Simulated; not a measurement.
# Al2O3: a line through a two-coordinate scan

Aim: follow the energy of Al2O3 (R-3, No. 148; 10 atoms in the cell) along one coordinate, c/a of the conventional cell at fixed volume, with the other held at shift of O5 along [1 0 0] = 0.218 Å.

Computed with an electronic-structure code (DFT LDA, scalar-relativistic, plane waves, PAW, unless a step's input says otherwise).

17 further runs of the same task are left out: 17 set aside as unsound or not needed. Runs told in other sessions of the task aren't counted.

**1. Starting point**

Symmetry: R-3, No. 148, trigonal system. Conventional cell: a = 4.771 Å, b = 4.771 Å, c = 13.293 Å, α = 90.00°, β = 90.00°, γ = 120.00°. Al (site symmetry -3) is surrounded by 6 O at 1.90 Å. Al (site symmetry 3) has 6 O at 1.82 to 1.99 Å in its first shell of neighbours. Around O (site symmetry 1) lie 4 Al at 1.82 to 1.99 Å.

Coordinates:

```xyz
10
Lattice="2.3854 1.3772 4.4310 -2.3854 1.3772 4.4310 0.0000 -2.7544 4.4310" Properties=species:S:1:pos:R:3 pbc="T T T"
Al    0.0000    0.0000    0.0000
Al    0.0000    0.0000    6.6465
Al    0.0000    0.0000    9.2195
Al    0.0000    0.0000    4.0736
O     0.6840   -1.2910    5.4281
O     1.4601   -0.0532    7.8650
O    -0.7761   -1.2379    7.8650
O     0.7761    1.2379    5.4281
O    -1.4601    0.0532    5.4281
O    -0.6840    1.2910    7.8650
```

It goes back to an entry of the Materials Project, which need not be the stable form.

It is the result of an earlier relaxation at this level (volume 8.73 Å³/atom; gap on the mesh: 6.18 eV).

**2. The scan**

Atoms count from 1 in the order of the input.

The energy is mapped over a free internal coordinate and the cell.

First coordinate, shift of O5 along [1 0 0], its symmetry partners moved as symmetry demands (measured in the relaxed cell): 7 values from −0.218 Å. Second coordinate, c/a of the conventional cell at fixed volume: 7 values from 2.424 to 3.149.

Nothing else is relaxed (all other coordinates fixed). Energies count from the relaxed crystal. Points are written as (first, second).

**3. Point (0.218 Å, 2.424)**

Input file input.yaml:

```yaml
crystal:
  lattice:
    - [2.4987494219, 1.4426536514, 4.038145649]
    - [-2.4987494219, 1.4426536514, 4.038145649]
    - [0.0, -2.8853073026, 4.0381456491]
  atoms:
    - { symbol: Al, position: [0.0, 0.0, 0.0] }
    - { symbol: Al, position: [0.5, 0.5, 0.5] }
    - { symbol: Al, position: [0.6935566717, 0.6935566717, 0.6935566717] }
    - { symbol: Al, position: [0.3064433283, 0.3064433283, 0.3064433283] }
    - { symbol: O, position: [0.3954650873, 0.154427429, 0.6751209013] }
    - { symbol: O, position: [0.845572571, 0.3248790987, 0.6045349127] }
    - { symbol: O, position: [0.3248790987, 0.6045349127, 0.845572571] }
    - { symbol: O, position: [0.6751209013, 0.3954650873, 0.154427429] }
    - { symbol: O, position: [0.154427429, 0.6751209013, 0.3954650873] }
    - { symbol: O, position: [0.6045349127, 0.845572571, 0.3248790987] }
basis:
  ecutwfc: 520.0
kpoints:
  mp_grid: { grid: [6, 6, 6] }
hamiltonian:
  xc: lda
  pseudopotentials: { kind: paw, paw: { folder: soft_1 } }
scf:
  occupations: { method: gaussian, width: 0.05 }
output:
  forces: true
  stress: true
  eigenvalues: true
```

The run is started by

```sh
$ dft run input.yaml --threads 2 --pin off --max-ram 4096MiB --backend cpu --events-out ev --progress --plain --runs-dir out
```

What it wrote, shortened:

```text
Warning: <dir> the record states the generating functional pbe (its physics header spells it `PBE`), which answers neither for hamiltonian.xc's functional nor for the lda family's — results may be inconsistent (PPs are generated against a specific XC)
[...]
Warning: RAYON_NUM_THREADS=2 ignored (pool sized by the plan → 2); use --threads N
[...]
Pseudopotentials: kind: paw
Pseudopotential: Al, paw, valence charge 3, recommended cutoff 420 eV (normal), <dir>
Pseudopotential: O, paw, valence charge 6, recommended cutoff 420 eV (normal), <dir>
Functional definition: SPW92
[...]
Crystal: 10 atoms, lattice volume = 87.341 Å³
Basis set: ecut = 520 eV, 2367 PW (Γ)
Bands: 34, of which v1, the nominal top of the filled ones, is band 24 counted from 1 (23 counted from 0)
Symmetry: 6 space group operations
Space group: R-3 (ITA 148), of the structure as read, at distance tolerance 4.4e-5 Å
k-points: 40 of 216
[...]
SCF iter   1: F=—  HF=-5400.096738 eV  |F-HF|=—  |Δ(HF+E_count)|=         —  Δρ=1.41e-1  dr2=1.86e1  ethr=3.10e-3  ⟨swp⟩=7.2  Hψ=6934  notcnv=0  defer=16
[...]
SCF iter   8: F=-5393.937547 eV  HF=-5393.937547 eV  |F-HF|=1.53e-10  |Δ(HF+E_count)|=   3.40e-9  Δρ=1.37e-6  dr2=6.72e-10  ethr=1.19e-10  ⟨swp⟩=2.8  Hψ=4368  notcnv=0
[...]
SCF converged after 8 iterations
Free energy (F): -5393.937547 eV
[...]
E sigma→0 (E₀):  -5393.937547 eV
Fermi energy:    9.362351 eV
[...]
--- Forces (eV/Å), atoms counted from 1 ---
  atom   1  Al     0.00000000     0.00000000    -0.00000000
  atom   2  Al     0.00000000     0.00000000     0.00000000
  atom   3  Al    -0.00000000     0.00000000     2.71531464
  atom   4  Al     0.00000000    -0.00000000    -2.71531464
  atom   5  O      2.68772824    -6.10594121    -1.23498051
  atom   6  O      6.63176432    -0.72532967     1.23498051
  atom   7  O     -3.94403608    -5.38061154     1.23498051
  atom   8  O      3.94403608     5.38061154    -1.23498051
[...]
--- Stress (GPa, compression-positive) ---
        6.746258      -0.000001       0.000000
        0.000001       6.746258       0.000000
        0.000000       0.000000      50.397246
  P = ⅓ Tr σ = 21.2966 GPa (212.966 kbar)
--- Band table (eV; the first three rows and the last of 40) ---
[...]
```

Wall time 11 s (2 threads of Arm Neoverse N1, shared host); peak memory 0.41 GiB.

On the map this point reads 516 meV/atom.

**4. Grid point (0.218 Å, 2.545)**

input.yaml, as its differences from that of step 3:

```diff
@@ -2,5 +2,5 @@
   lattice:
-    - [2.4987494219, 1.4426536514, 4.038145649]
-    - [-2.4987494219, 1.4426536514, 4.038145649]
-    - [0.0, -2.8853073026, 4.0381456491]
+    - [2.4586025731, 1.4194748574, 4.1711012186]
+    - [-2.4586025731, 1.4194748574, 4.1711012186]
+    - [0.0, -2.8389497147, 4.1711012186]
   atoms:
```

The run is started by

```sh
$ dft run input.yaml --threads 2 --pin off --max-ram 4096MiB --backend cpu --events-out ev --progress --plain --runs-dir out
```

What it wrote, shortened:

```text
[...]
SCF converged after 8 iterations
Free energy (F): -5394.550738 eV
[...]
E sigma→0 (E₀):  -5394.550738 eV
Fermi energy:    9.469551 eV
[...]
--- Forces (eV/Å), atoms counted from 1 ---
  atom   1  Al     0.00000000     0.00000000    -0.00000000
  atom   2  Al     0.00000000     0.00000000     0.00000000
  atom   3  Al     0.00000000     0.00000000     2.12983342
  atom   4  Al     0.00000000    -0.00000000    -2.12983342
  atom   5  O      2.91943889    -6.23574570    -1.33827320
  atom   6  O      6.86003363    -0.58956461     1.33827320
  atom   7  O     -3.94059474    -5.64618109     1.33827320
  atom   8  O      3.94059474     5.64618109    -1.33827320
[...]
--- Stress (GPa, compression-positive) ---
       11.770819      -0.000001      -0.000000
        0.000001      11.770819       0.000000
        0.000000       0.000000      37.429424
  P = ⅓ Tr σ = 20.3237 GPa (203.237 kbar)
--- Band table (eV; the first three rows and the last of 40) ---
[...]
```

Run time: 12 s. Hardware: 2 threads of Arm Neoverse N1, shared host; peak memory 0.41 GiB.

That is 455 meV/atom from the zero.

**5. Grid point (0.218 Å, 2.666)**

input.yaml, as its differences from that of step 4:

```diff
@@ -2,5 +2,5 @@
   lattice:
-    - [2.4586025731, 1.4194748574, 4.1711012186]
-    - [-2.4586025731, 1.4194748574, 4.1711012186]
-    - [0.0, -2.8389497147, 4.1711012186]
+    - [2.4208872171, 1.3976998865, 4.3020779773]
+    - [-2.4208872171, 1.3976998865, 4.3020779773]
+    - [0.0, -2.7953997729, 4.3020779773]
   atoms:
```

The run is started by

```sh
$ dft run input.yaml --threads 2 --pin off --max-ram 4096MiB --backend cpu --events-out ev --progress --plain --runs-dir out
```

What it wrote, shortened:

```text
Warning: <dir> the record states the generating functional pbe (its physics header spells it `PBE`), which answers neither for hamiltonian.xc's functional nor for the lda family's — results may be inconsistent (PPs are generated against a specific XC)
[...]
Warning: RAYON_NUM_THREADS=2 ignored (pool sized by the plan → 2); use --threads N
[...]
Pseudopotentials: kind: paw
Pseudopotential: Al, paw, valence charge 3, recommended cutoff 420 eV (normal), <dir>
Pseudopotential: O, paw, valence charge 6, recommended cutoff 420 eV (normal), <dir>
Functional definition: SPW92
[...]
Crystal: 10 atoms, lattice volume = 87.341 Å³
Basis set: ecut = 520 eV, 2301 PW (Γ)
Bands: 34, of which v1, the nominal top of the filled ones, is band 24 counted from 1 (23 counted from 0)
Symmetry: 6 space group operations
Space group: R-3 (ITA 148), of the structure as read, at distance tolerance 4.4e-5 Å
k-points: 40 of 216
[...]
SCF iter   1: F=—  HF=-5400.353777 eV  |F-HF|=—  |Δ(HF+E_count)|=         —  Δρ=1.37e-1  dr2=1.70e1  ethr=3.10e-3  ⟨swp⟩=7.0  Hψ=6863  notcnv=0  defer=9
[...]
SCF iter   8: F=-5394.832794 eV  HF=-5394.832794 eV  |F-HF|=3.23e-9  |Δ(HF+E_count)|=   2.45e-8  Δρ=2.88e-6  dr2=7.32e-9  ethr=2.08e-10  ⟨swp⟩=11.8  Hψ=6836  notcnv=0
[...]
SCF converged after 8 iterations
Free energy (F): -5394.832794 eV
[...]
E sigma→0 (E₀):  -5394.832794 eV
Fermi energy:    9.624474 eV
[...]
--- Forces (eV/Å), atoms counted from 1 ---
  atom   1  Al    -0.00000000     0.00000000    -0.00000000
  atom   2  Al     0.00000000     0.00000000    -0.00000000
  atom   3  Al    -0.00000000     0.00000000     1.65478529
  atom   4  Al    -0.00000000    -0.00000000    -1.65478529
  atom   5  O      3.13201805    -6.37849865    -1.47633360
  atom   6  O      7.08995089    -0.47684212     1.47633360
  atom   7  O     -3.95793284    -5.90165652     1.47633360
  atom   8  O      3.95793284     5.90165652    -1.47633360
[...]
--- Stress (GPa, compression-positive) ---
       17.185067      -0.000000      -0.000000
        0.000000      17.185067       0.000000
       -0.000000       0.000000      24.853095
  P = ⅓ Tr σ = 19.7411 GPa (197.411 kbar)
--- Band table (eV; the first three rows and the last of 40) ---
[...]
```

Wall time 9.6 s (2 threads of Arm Neoverse N1, shared host); peak memory 0.41 GiB.

On the map this point reads 427 meV/atom.

**6. The run at (0.218 Å, 2.786)**

input.yaml, as its differences from that of step 5:

```diff
@@ -2,5 +2,5 @@
   lattice:
-    - [2.4208872171, 1.3976998865, 4.3020779773]
-    - [-2.4208872171, 1.3976998865, 4.3020779773]
-    - [0.0, -2.7953997729, 4.3020779773]
+    - [2.3854043343, 1.3772138346, 4.4310166748]
+    - [-2.3854043343, 1.3772138346, 4.4310166748]
+    - [0.0, -2.754427669, 4.4310166749]
   atoms:
```

The run is started by

```sh
$ dft run input.yaml --threads 2 --pin off --max-ram 4096MiB --backend cpu --events-out ev --progress --plain --runs-dir out
```

What it wrote, shortened:

```text
Warning: <dir> the record states the generating functional pbe (its physics header spells it `PBE`), which answers neither for hamiltonian.xc's functional nor for the lda family's — results may be inconsistent (PPs are generated against a specific XC)
[...]
Warning: RAYON_NUM_THREADS=2 ignored (pool sized by the plan → 2); use --threads N
[...]
Pseudopotentials: kind: paw
Pseudopotential: Al, paw, valence charge 3, recommended cutoff 420 eV (normal), <dir>
Pseudopotential: O, paw, valence charge 6, recommended cutoff 420 eV (normal), <dir>
Functional definition: SPW92
[...]
Crystal: 10 atoms, lattice volume = 87.341 Å³
Basis set: ecut = 520 eV, 2363 PW (Γ)
Bands: 34, of which v1, the nominal top of the filled ones, is band 24 counted from 1 (23 counted from 0)
Symmetry: 6 space group operations
Space group: R-3 (ITA 148), of the structure as read, at distance tolerance 4.4e-5 Å
k-points: 40 of 216
[...]
SCF iter   1: F=—  HF=-5400.060945 eV  |F-HF|=—  |Δ(HF+E_count)|=         —  Δρ=1.35e-1  dr2=1.62e1  ethr=3.10e-3  ⟨swp⟩=6.9  Hψ=6773  notcnv=0  defer=15
[...]
SCF iter   8: F=-5394.812286 eV  HF=-5394.812286 eV  |F-HF|=1.97e-9  |Δ(HF+E_count)|=   1.92e-8  Δρ=2.62e-6  dr2=5.58e-9  ethr=2.08e-10  ⟨swp⟩=12.1  Hψ=6786  notcnv=0
[...]
SCF converged after 8 iterations
Free energy (F): -5394.812286 eV
[...]
E sigma→0 (E₀):  -5394.812286 eV
Fermi energy:    9.795246 eV
[...]
--- Forces (eV/Å), atoms counted from 1 ---
  atom   1  Al     0.00000000     0.00000000     0.00000000
  atom   2  Al     0.00000000     0.00000000     0.00000000
  atom   3  Al    -0.00000000     0.00000000     1.27403111
  atom   4  Al     0.00000000    -0.00000000    -1.27403111
  atom   5  O      3.33042847    -6.54014900    -1.63800341
  atom   6  O      7.32914941    -0.38583884     1.63800341
  atom   7  O     -3.99872095    -6.15431016     1.63800341
  atom   8  O      3.99872095     6.15431016    -1.63800341
[...]
--- Stress (GPa, compression-positive) ---
       22.982439      -0.000000       0.000000
        0.000000      22.982439      -0.000000
        0.000000      -0.000000      12.621761
  P = ⅓ Tr σ = 19.5289 GPa (195.289 kbar)
--- Band table (eV; the first three rows and the last of 40) ---
[...]
```

Run time: 11 s. Hardware: 2 threads of Arm Neoverse N1, shared host; peak memory 0.41 GiB.

On the map this point reads 429 meV/atom.

**7. The run at (0.218 Å, 2.907)**

input.yaml, as its differences from that of step 6:

```diff
@@ -2,5 +2,5 @@
   lattice:
-    - [2.3854043343, 1.3772138346, 4.4310166748]
-    - [-2.3854043343, 1.3772138346, 4.4310166748]
-    - [0.0, -2.754427669, 4.4310166749]
+    - [2.3519038342, 1.3578723118, 4.5581464243]
+    - [-2.3519038342, 1.3578723118, 4.5581464243]
+    - [0.0, -2.7157446235, 4.5581464243]
   atoms:
```

The run is started by

```sh
$ dft run input.yaml --threads 2 --pin off --max-ram 4096MiB --backend cpu --events-out ev --progress --plain --runs-dir out
```

What it wrote, shortened:

```text
[...]
SCF converged after 8 iterations
Free energy (F): -5394.513951 eV
[...]
E sigma→0 (E₀):  -5394.513951 eV
Fermi energy:    9.948966 eV
[...]
--- Forces (eV/Å), atoms counted from 1 ---
  atom   1  Al     0.00000000     0.00000000    -0.00000000
  atom   2  Al     0.00000000     0.00000000     0.00000000
  atom   3  Al     0.00000000     0.00000000     0.97676869
  atom   4  Al    -0.00000000    -0.00000000    -0.97676869
  atom   5  O      3.51979549    -6.72551010    -1.81417801
  atom   6  O      7.58436034    -0.31452274     1.81417801
  atom   7  O     -4.06456486    -6.41098736     1.81417801
  atom   8  O      4.06456486     6.41098736    -1.81417801
[...]
--- Stress (GPa, compression-positive) ---
       29.163851      -0.000000       0.000000
        0.000000      29.163851      -0.000000
        0.000000      -0.000000       0.688564
  P = ⅓ Tr σ = 19.6721 GPa (196.721 kbar)
--- Band table (eV; the first three rows and the last of 40) ---
[...]
```

Wall time 10 s (2 threads of Arm Neoverse N1, shared host); peak memory 0.41 GiB.

On the map this point reads 459 meV/atom.

**8. Point (0.218 Å, 3.028)**

input.yaml, as its differences from that of step 7:

```diff
@@ -2,5 +2,5 @@
   lattice:
-    - [2.3519038342, 1.3578723118, 4.5581464243]
-    - [-2.3519038342, 1.3578723118, 4.5581464243]
-    - [0.0, -2.7157446235, 4.5581464243]
+    - [2.3202270677, 1.3395837222, 4.683455677]
+    - [-2.3202270677, 1.3395837222, 4.683455677]
+    - [0.0, -2.6791674442, 4.683455677]
   atoms:
```

The run is started by

```sh
$ dft run input.yaml --threads 2 --pin off --max-ram 4096MiB --backend cpu --events-out ev --progress --plain --runs-dir out
```

What it wrote, shortened:

```text
Warning: <dir> the record states the generating functional pbe (its physics header spells it `PBE`), which answers neither for hamiltonian.xc's functional nor for the lda family's — results may be inconsistent (PPs are generated against a specific XC)
[...]
Warning: RAYON_NUM_THREADS=2 ignored (pool sized by the plan → 2); use --threads N
[...]
Pseudopotentials: kind: paw
Pseudopotential: Al, paw, valence charge 3, recommended cutoff 420 eV (normal), <dir>
Pseudopotential: O, paw, valence charge 6, recommended cutoff 420 eV (normal), <dir>
Functional definition: SPW92
[...]
Crystal: 10 atoms, lattice volume = 87.341 Å³
Basis set: ecut = 520 eV, 2321 PW (Γ)
Bands: 34, of which v1, the nominal top of the filled ones, is band 24 counted from 1 (23 counted from 0)
Symmetry: 6 space group operations
Space group: R-3 (ITA 148), of the structure as read, at distance tolerance 4.4e-5 Å
k-points: 40 of 216
[...]
SCF iter   1: F=—  HF=-5398.782084 eV  |F-HF|=—  |Δ(HF+E_count)|=         —  Δρ=1.32e-1  dr2=1.51e1  ethr=3.10e-3  ⟨swp⟩=6.7  Hψ=6690  notcnv=0  defer=10
[...]
SCF iter   8: F=-5393.959519 eV  HF=-5393.959519 eV  |F-HF|=1.60e-9  |Δ(HF+E_count)|=   7.45e-9  Δρ=2.92e-6  dr2=5.60e-9  ethr=2.08e-10  ⟨swp⟩=12.6  Hψ=6785  notcnv=0
[...]
SCF converged after 8 iterations
Free energy (F): -5393.959519 eV
[...]
E sigma→0 (E₀):  -5393.959519 eV
Fermi energy:    10.077042 eV
[...]
--- Forces (eV/Å), atoms counted from 1 ---
  atom   1  Al     0.00000000     0.00000000     0.00000000
  atom   2  Al     0.00000000     0.00000000     0.00000000
  atom   3  Al    -0.00000000     0.00000000     0.75667562
  atom   4  Al    -0.00000000    -0.00000000    -0.75667562
  atom   5  O      3.70425628    -6.93746177    -1.99712538
  atom   6  O      7.86014626    -0.26075085     1.99712538
  atom   7  O     -4.15588999    -6.67671092     1.99712538
  atom   8  O      4.15588999     6.67671092    -1.99712538
[...]
--- Stress (GPa, compression-positive) ---
       35.714687      -0.000000      -0.000000
        0.000000      35.714687      -0.000000
       -0.000000      -0.000000     -10.949520
  P = ⅓ Tr σ = 20.1600 GPa (201.600 kbar)
--- Band table (eV; the first three rows and the last of 40) ---
[...]
```

It took 9.4 s on 2 threads of Arm Neoverse N1, shared host; peak memory 0.42 GiB.

That is 514 meV/atom from the zero.

**9. Results**

| c/a of the conventional cell at fixed volume | step | energy (meV/atom) | slope (meV/atom per unit) | pressure (GPa) | band gap on the k-mesh (eV) | largest force on an atom (eV/Å) |
| --- | --- | --- | --- | --- | --- | --- |
| 2.424 | 3 | 516 | −654 | 21.30 | 4.43 | 6.79 |
| 2.545 | 4 | 455 | −366 | 20.32 | 4.77 | 7.01 |
| 2.666 | 5 | 427 | −105 | 19.74 | 4.93 | 7.26 |
| 2.786 | 6 | 429 | 135 | 19.53 | 4.94 | 7.52 |
| 2.907 | 7 | 459 | 356 | 19.67 | 4.86 | 7.80 |
| 3.028 | 8 | 514 | 560 | 20.16 | 4.68 | 8.11 |
| 3.149 | – | 593 | 750 | 20.99 | 4.41 | 8.45 |

Energies count from the relaxed crystal. Rows without a step come from runs not printed here or follow by symmetry. Slopes come from the forces (and the stress, where the cell changes), not from differences of energies.

**Reading.** The lowest point computed on the line is at 2.666, 427 meV/atom from the zero. Energies and slopes round the minimum, fitted together, put the minimum at 2.7169, with a curvature of about 2000 meV/atom per (unit)². The highest point computed, at 3.149, lies 167 meV/atom above the lowest. This is one cut through a surface in two coordinates; the map's lowest point lies off it. A rigid map gives upper bounds: relaxing the other coordinates can only lower a point.

These are semilocal Kohn-Sham gaps, which aren't the measured quantity. Such gaps usually fall short of the measured ones.
